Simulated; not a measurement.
**BAs− (doublet): trial inputs and their diagnosis**

3 inputs are run for BAs− (doublet) as typed; the log has to tell whether the result can be used and what must change.

Computed with an electronic-structure code, Gaussian basis. Level: the settings change from run to run.

11 further runs of the same task are left out: 2 that didn't finish, 9 set aside as unsound or not needed.

### Step 1. What is computed

The geometry is a PBE0/def2-TZVPD stationary point (not a proven minimum). No spin-orbit coupling is included. 

2 atoms, charge -1, spin multiplicity 2.

Atoms are counted from 1 here; the program's logs count them from 0.

Bond lengths: B1–As2 1.795 Å.

### Step 2. Try 1

The input, in.yaml:

```yaml
crystal:
  periodic: [false, false, false]
  atoms:
    - {symbol: B, position_ang: [0.000000, 0.000000, 0.000000]}
    - {symbol: As, position_ang: [0.000000, 0.000000, 1.795100]}
basis:
  gaussian: {orbitals: "6-31G*"}
total_charge: -1
magnetization: {spin_polarized: false, initial_magnetization: 1}
correlation: {method: fic_mrcisd_q, electrons: valence, active_space: {window: {electrons: 3, orbitals: 3}, states: [{multiplicity: 2, irrep: E1u, weights: [1]}]}}
```

Launch:

```
$ dft run in.yaml --threads 1 --pin off --events-out ev --progress --plain --max-ram 2393MiB
```

What it wrote:

```text
Functional definition: HF
  name "HF"
  cite "Fock, Z. Phys. 61, 126 (1930) doi:10.1007/BF01340294"
  parent pbe
  exchange = exact_x
  correlation = 0
768 factors; integrals over basis functions are off by at most 1.0e-7 eV
mean field evaluation 1: about -61455.5162 eV, gradient 1.4e1 eV
mean field evaluation 2: about -61455.5322 eV, gradient 1.4e1 eV
mean field evaluation 4: about -61456.8481 eV, gradient 3.5e0 eV
mean field evaluation 8: about -61457.0357 eV, gradient 9.1e-1 eV
mean field evaluation 16: about -61454.6103 eV, gradient 1.9e1 eV
mean field evaluation 32: about -61456.2533 eV, gradient 7.0e-1 eV
mean field -61457.05786380 eV, -2258.5052194045 hartree, gradient 3.6e-6 eV, S^2 0.750000; 4 other end points of the search recorded, 0 dependent functions left out
reference -61457.05786380 eV, -2258.5052194045 hartree; 20, 19 occupied and 30, 31 virtual orbitals, 768 factors
Error: the irrep E1u is not accepted for these orbitals, which take A1, B1, B2, A2, or 1 to 4
```

Run time: 3.6 s. Hardware: 1 thread of AMD EPYC, shared host.

What is wrong: The run stopped with an error. The symmetry label isn't in the molecule's group. To mend it, name an irrep that the log lists.

### Step 3. Try 2

The input, in.yaml:

```yaml
crystal:
  periodic: [false, false, false]
  atoms:
    - {symbol: B, position_ang: [0.000000, 0.000000, 0.000000]}
    - {symbol: As, position_ang: [0.000000, 0.000000, 1.795100]}
basis:
  gaussian: {orbitals: "6-31G*"}
total_charge: -1
magnetization: {spin_polarized: false, initial_magnetization: 1}
correlation: {active_space: {ras: {orbitals: [9, 1, 30], electrons: 16, max_holes: 2, max_particles: 2}, fixed_orbitals: true}}
accuracy: high
output: {forces: true}
```

The command is unchanged.

What it wrote:

```text
Functional definition: HF
  name "HF"
  cite "Fock, Z. Phys. 61, 126 (1930) doi:10.1007/BF01340294"
  parent pbe
  exchange = exact_x
  correlation = 0
817 factors; integrals over basis functions are off by at most 4.8e-9 eV
mean field evaluation 1: about -61455.5120 eV, gradient 1.4e1 eV
mean field evaluation 2: about -61455.5339 eV, gradient 1.4e1 eV
mean field evaluation 4: about -61456.8473 eV, gradient 3.5e0 eV
mean field evaluation 8: about -61457.0358 eV, gradient 9.0e-1 eV
mean field evaluation 16: about -61457.0579 eV, gradient 7.7e-9 eV
mean field evaluation 32: about -61456.2255 eV, gradient 1.6e0 eV
mean field -61457.05786382 eV, -2258.5052194055 hartree, gradient 4.7e-8 eV, S^2 0.750000; 4 other end points of the search recorded, 0 dependent functions left out
reference -61457.05786382 eV, -2258.5052194055 hartree; 20, 19 occupied and 30, 31 virtual orbitals, 817 factors
Error: 16 electrons in 40 orbitals form no window around the highest filled level of the reference
```

It took 3.3 s on 1 thread of AMD EPYC, shared host.

**Diagnosis.** The run stopped with an error. The electron count of the restricted space is wrong. To mend it, count the correlated electrons again.

### Step 4. Try 3

The input, in.yaml:

```yaml
crystal:
  periodic: [false, false, false]
  atoms:
    - {symbol: B, position_ang: [0.000000, 0.000000, 0.000000]}
    - {symbol: As, position_ang: [0.000000, 0.000000, 1.795100]}
basis:
  gaussian: {orbitals: def2-SVP, fitting: {mean_field: def2-universal-jkfit}, point_charges: [{charge: -0.50, position_ang: [3.372, 0.795, 0.887]}]}
total_charge: -1
magnetization: {spin_polarized: false, initial_magnetization: 1}
hamiltonian: {xc: pbe}
correlation: {method: fic_mrcisd_q, electrons: outside_noble_gas, active_space: {window: {electrons: 3, orbitals: 3}}}
```

The command is unchanged.

What it wrote:

```text
Error: invalid value for `correlation.active_space`: it starts from restricted Hartree–Fock orbitals; set hamiltonian.xc: hf without magnetization.spin_polarized
```

It took 0.03 s on 1 thread of AMD EPYC, shared host.

Diagnosis: The run was refused. An active space is asked on a functional's orbitals. To mend it, start from Hartree-Fock.

### Step 5. Summary

| try | level | ended | cause | time |
| --- | --- | --- | --- | --- |
| 1 | MRCISD+Q(3,3)/6-31G* | stopped by an error | the symmetry label isn't in the molecule's group | 3.6 s |
| 2 | CISD/6-31G* | stopped by an error | the electron count of the restricted space is wrong | 3.3 s |
| 3 | MRCISD+Q(3,3)/def2-SVP | refused | an active space is asked on a functional's orbitals | 0.03 s |

2 stopped by an error, 1 refused.
